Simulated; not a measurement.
# TePd: response to strain, part 2 of 2

Aim: deform TePd (equal xx and yy strain of +2 %) and compute stress, forces and field gradients with LAPW, PAW and all-electron datasets made for the crystal.

DFT PBEsol; a database cell (COD). «Crystal datasets» are all-electron PAW datasets made for this crystal. The steps go on from the part before.

**5. All-electron PAW on datasets made for the crystal**

The input, input.yaml:

```yaml
crystal:
  lattice:
    - [4.2351401984, 0.0, 0.0]
    - [-2.1175700992, 3.6677390004, 0.0]
    - [0.0, 0.0, 5.6719]
  atoms:
    - { symbol: Te, position: [0.3333333333, 0.6666666667, 0.25] }
    - { symbol: Te, position: [0.6666666667, 0.3333333333, 0.75] }
    - { symbol: Pd, position: [0.0, 0.0, 0.0] }
    - { symbol: Pd, position: [0.0, 0.0, 0.5] }
kpoints:
  mp_grid: { grid: [11, 11, 7] }
scf:
  occupations: { method: fermi_dirac, width: 0.03 }
hamiltonian:
  xc: pbesol
  pseudopotentials: { kind: all_electron, datasets: crystal }
output:
  forces: true
  stress: true
  eigenvalues: true
  efg: { contact_densities: true }
```

The run is started by

```sh
> dft run input.yaml --threads 1 --pin off --max-ram 4096MiB --backend cpu --events-out ev --progress --plain --runs-dir out
```

Log:

```text
hamiltonian.pseudopotentials.datasets: crystal makes datasets for this crystal and solves the spheres of its atoms anew in each pass: cutoff 260.0 eV, the density's 1040.0 eV; for an error of 0.50 meV an atom under PBE, 2.0 meV for the cell; an energy difference from a run of another recipe may be off by several times the error for the cell, under r2SCAN by more, where some 0.1 meV an atom stays at smaller errors; Pd in spheres of 1.376 Å, 10 of its electrons in bands, 8 on its site; Te in spheres of 1.376 Å, 6 of its electrons in bands, 10 on its site; only band paths and densities of states list, in semicore columns, the levels of the semicore shells that are solved separately: 4s of Pd, 4p of Pd, 4d of Te
band count auto-derived: 21 (N_el = 32.0; filled up to band 16; 20 by the electrons, moments and atoms)
Pd, Te: output.efg is read without spin–orbit coupling, which moves field gradients at and beside such atoms by some per cent and up to a factor of two; PAW files take it under magnetization.noncollinear and magnetization.spin_orbit
Engine: dft
Pseudopotentials: kind: all_electron
Pseudopotential: Te, paw, valence charge 16, recommended cutoff 260 eV (normal), Koelling and Harmon's equation, gaussian nucleus
Pseudopotential: Pd, paw, valence charge 18, recommended cutoff 260 eV (normal), Koelling and Harmon's equation, gaussian nucleus
Functional definition: PBEsol
  exchange = pbesol_x
  correlation = pbesol_c
Crystal: 4 atoms, lattice volume = 88.104 Å³
Basis set: ecut = 260 eV, 855 PW (Γ), exchange–correlation on 48×48×60 points (8 copies of the dense FFT grid, shifted against one another)
Bands: 21, of which v1, the nominal top of the filled ones, is band 16 counted from 1 (15 counted from 0)
Symmetry: 24 space group operations
Space group: P63/mmc (ITA 194), of the structure as read, at distance tolerance 4.4e-5 Å
k-points: 64 of 847
Non-local potential: Te, projectors of the file, l = 0: 1, l = 1: 1
Non-local potential: Pd, projectors of the file, l = 0: 1, l = 1: 1, l = 2: 2
PAW form: soft (Blöchl's): semilocal exchange-correlation on the pseudo side does not see the compensation charge
PAW one-centre angular grid: Te, 110 points (default); XC on its mesh's 1857 points in the sphere
PAW one-centre angular grid: Pd, 590 points (default); XC on its mesh's 1877 points in the sphere
Initial density: superposition of atomic densities (neutral atoms: chi_scale 0, normalization atom)
Initial wavefunctions: pseudopotential atomic-orbital guess
Functional: x = pbesol(κ = 0.804, μ = 0.12345679012345678), c = pbesol(β = 0.046)
iter 1 solved again at ethr=4.81e-3 eV; its pass at ethr=1.00e-1 eV (dr2=1.54e0 eV) is discarded
SCF iter   1: F=—  HF=-644094.581792 eV  |F-HF|=—  |Δ(HF+E_count)|=         —  Δρ=3.73e-2  dr2=1.07e0  ethr=4.81e-3  ⟨swp⟩=4.1  Hψ=8308  notcnv=0
preconditioner: auto → Kerker (q_TF=auto, 2.305 Å⁻¹)  [metal: Δε(μ)=0.042 eV  Ē_g=7.286 eV  σ=0.030 eV  W_gap=0.34  n_scr=22 (ndim 8)  ℏωp=22.4 eV  f_vac=0.000  D(μ)=2.21/eV (n_scr^D=20)]
SCF iter   2: F=—  HF=-644094.416372 eV  |F-HF|=—  |Δ(HF+E_count)|=   1.65e-1  Δρ=1.56e-2  dr2=2.23e-1  ethr=3.34e-3  ⟨swp⟩=2.0  Hψ=2691  notcnv=0
SCF iter   3: F=—  HF=-644094.348592 eV  |F-HF|=—  |Δ(HF+E_count)|=   6.78e-2  Δρ=7.08e-3  dr2=4.22e-2  ethr=6.98e-4  ⟨swp⟩=3.0  Hψ=2820  notcnv=0  defer=3
SCF iter   4: F=—  HF=-644094.336801 eV  |F-HF|=—  |Δ(HF+E_count)|=   1.18e-2  Δρ=3.09e-3  dr2=1.70e-2  ethr=1.32e-4  ⟨swp⟩=3.3  Hψ=3904  notcnv=0  defer=9
iter 5 solved again at ethr=3.61e-6 eV; its pass at ethr=5.33e-5 eV (dr2=1.15e-3 eV) is discarded
SCF iter   5: F=—  HF=-644094.336036 eV  |F-HF|=—  |Δ(HF+E_count)|=   7.65e-4  Δρ=8.09e-4  dr2=1.08e-3  ethr=3.61e-6  ⟨swp⟩=2.5  Hψ=5641  notcnv=0  defer=6
SCF iter   6: F=—  HF=-644094.335957 eV  |F-HF|=—  |Δ(HF+E_count)|=   7.87e-5  Δρ=1.11e-3  dr2=1.15e-3  ethr=3.37e-6  ⟨swp⟩=3.1  Hψ=3208  notcnv=0  defer=5
SCF iter   7: F=—  HF=-644094.335883 eV  |F-HF|=—  |Δ(HF+E_count)|=   7.41e-5  Δρ=5.55e-4  dr2=2.96e-4  ethr=3.37e-6  ⟨swp⟩=2.1  Hψ=2407  notcnv=0  defer=5
SCF iter   8: F=—  HF=-644094.335812 eV  |F-HF|=—  |Δ(HF+E_count)|=   7.08e-5  Δρ=4.60e-5  dr2=3.46e-6  ethr=9.26e-7  ⟨swp⟩=3.0  Hψ=2760  notcnv=0  defer=3
SCF iter   9: F=—  HF=-644094.335813 eV  |F-HF|=—  |Δ(HF+E_count)|=   9.12e-7  Δρ=1.32e-5  dr2=2.59e-7  ethr=1.08e-8  ⟨swp⟩=3.5  Hψ=3063  notcnv=0  defer=2
SCF iter  10: F=-644094.335813 eV  HF=-644094.335813 eV  |F-HF|=1.18e-8  |Δ(HF+E_count)|=   1.47e-7  Δρ=4.69e-6  dr2=3.26e-8  ethr=8.09e-10  ⟨swp⟩=3.0  Hψ=2663  notcnv=0  defer=2
SCF 1 converged in 10 iterations: F = -644094.335820 eV  dr2 = 3.26e-8
  Residual-converged pass: ⟨swp⟩=3.9  Hψ=3470  notcnv=0  max |occ|·‖R‖ = 6.6e-6 eV (tolerance 6.7e-6 eV)  dr2=3.25e-8  dr2_onsite=6.26e-9  max |Δocc| = 1.0e-9
SCF converged after 10 iterations
Free energy (F): -644094.335820 eV
Harris-Foulkes:  -644094.335820 eV  (|F-HF|=1.18e-8)
Internal energy: -644094.329561 eV  (E = F + TS)
E sigma→0 (E₀):  -644094.332691 eV
Entropy (-TS):   -0.006259 eV (-1.565 meV/atom)
Past the cutoff: the bands carry plane waves up to 1.75 times it, of which those up to 1.5 times it add -0.000201 eV an atom, each by itself; the spheres take 0.000251 eV an atom off the energy for waves past 1.75 times it
By the cutoff:   a pressure is off by up to 0.007 GPa (1.2 times the spheres' own share and the shells' term, over an atom's volume, and 0.004 GPa: a bound that held against runs at twice the plane waves)
Past the cutoffs: a stress includes 0.0009 GPa for waves and charges beyond them, in addition to the slope of what the spheres take
In the spheres:  the bands' charges fall short by 5.5e-7 e at most (sound up to 1e-3), those of shells solved beside the bands by 3.4e-7 e (sound up to 5e-4)
Fermi energy:    16.110834 eV
--- Per-component energies (eV) ---
  The terms above E_closure are by the made datasets' own strengths, without shells solved beside the bands.
--- Forces (eV/Å), atoms counted from 1 ---
  atom   1  Te     0.00000000    -0.00000000     0.00000000
  atom   2  Te     0.00000000     0.00000000     0.00000000
  atom   3  Pd    -0.00000000     0.00000000     0.00000000
  atom   4  Pd    -0.00000000     0.00000000     0.00000000
  max |Σ_I F_I| component: 4.63e-18 eV/Å
--- Stress (GPa, compression-positive) ---
       -5.063001       0.000000       0.000000
       -0.000000      -5.063001      -0.000000
        0.000000      -0.000000      -4.368505
  P = ⅓ Tr σ = -4.8315 GPa (-48.315 kbar)
  It holds what live shells' own plane waves past their cutoff add
--- PAW observables at the nuclei: V_zz in 10²¹ V/m², potentials from the cell's mean, atoms counted from 1 ---
  atom   1  Te V_zz =    +1.145525   η = 0.0000   by run symmetry: allowed
            electrostatic potential = -8650.121030 V   contact ρ = 1466511.439246 e/Å³
  atom   2  Te V_zz =    +1.145525   η = 0.0000   by run symmetry: allowed
            electrostatic potential = -8650.121030 V   contact ρ = 1466511.439246 e/Å³
  atom   3  Pd V_zz =    -3.528693   η = 0.0000   by run symmetry: allowed
            electrostatic potential = -7248.012943 V   contact ρ = 864329.770365 e/Å³
  atom   4  Pd V_zz =    -3.528693   η = 0.0000   by run symmetry: allowed
            electrostatic potential = -7248.012943 V   contact ρ = 864329.770365 e/Å³
--- Band table (eV; the first three rows and the last of 64) ---
  k-point 0: bands = ["2.8811", "5.1418", "9.9014", "10.8827", "10.8827", "11.8002", "12.6150", "12.6150", "13.0840", "13.0840", "14.1209", "14.1209", "14.9924", "14.9924", "15.9460", "16.5865", "17.7272", "17.7272", "18.3769"]
  k-point 1: bands = ["2.9575", "4.9563", "10.1801", "10.9526", "10.9526", "11.8939", "12.6675", "12.6675", "12.8849", "12.8849", "13.9232", "13.9232", "15.3473", "15.3473", "15.6458", "16.0531", "17.6650", "17.6650", "18.6705"]
  k-point 2: bands = ["3.1825", "4.5158", "10.8794", "11.1593", "11.1593", "12.1233", "12.4295", "12.4295", "12.8188", "12.8188", "13.6299", "13.6299", "15.0117", "15.0840", "15.9792", "15.9792", "17.4678", "17.4678", "19.3369"]
  k-point 63: bands = ["4.4865", "4.5113", "10.4832", "10.5783", "11.0491", "11.5651", "12.0315", "12.0694", "13.0333", "13.3130", "13.3371", "13.4610", "13.8195", "13.8615", "14.2472", "14.4045", "17.7530", "18.0362", "20.8446"]
```

Wall time 16 s (1 thread of AMD EPYC 7R43 (Zen 3), shared host); peak memory 0.77 GiB.

In short: pressure -4.83 GPa; no gap; Vzz Te1 1.15 (η = 0.00), Pd3 -3.53 (η = 0.00) (10²¹ V/m²).

**6. Side by side**

Stress (GPa, compression positive):

```tsv
method	xx	yy	zz	yz	xz	xy
LAPW	-5.06	-5.06	-4.37	0.00	0.00	0.00
PAW	-5.05	-5.05	-4.35	0.00	0.00	0.00
crystal datasets	-5.06	-5.06	-4.37	0.00	0.00	0.00
```

| method | pressure (GPa) | Vzz Te1 (10²¹ V/m²) | Vzz Pd3 (10²¹ V/m²) | SCF cycles, by the record's count |
| --- | --- | --- | --- | --- |
| LAPW | -4.83 | – | – | 8 |
| PAW | -4.82 | 0.92 | -3.57 | 6 |
| crystal datasets | -4.83 | 1.15 | -3.53 | 10 |

**7. Summary of results**

This closing draws on all 2 parts.

```
                                 quantity                                              value
                                 pressure  LAPW -4.83, PAW -4.82, crystal datasets -4.83 GPa
largest shear or deviatoric stress (LAPW)                                           0.46 GPa
```

In words: The largest part of the stress beyond the pressure is 0.46 GPa in size, in the zz component; the atoms are carried along and not relaxed. No run of the undeformed cell stands beside it, so pressure and stress hold what the given cell had before the change, as far as its symmetry allows. PAW: stress within 0.02 GPa of LAPW. Crystal datasets: stress within 0.01 GPa of LAPW. Spin-orbit coupling is left out, though the cell holds Te; in elements this heavy it can shift bands and gaps by tenths of an eV.
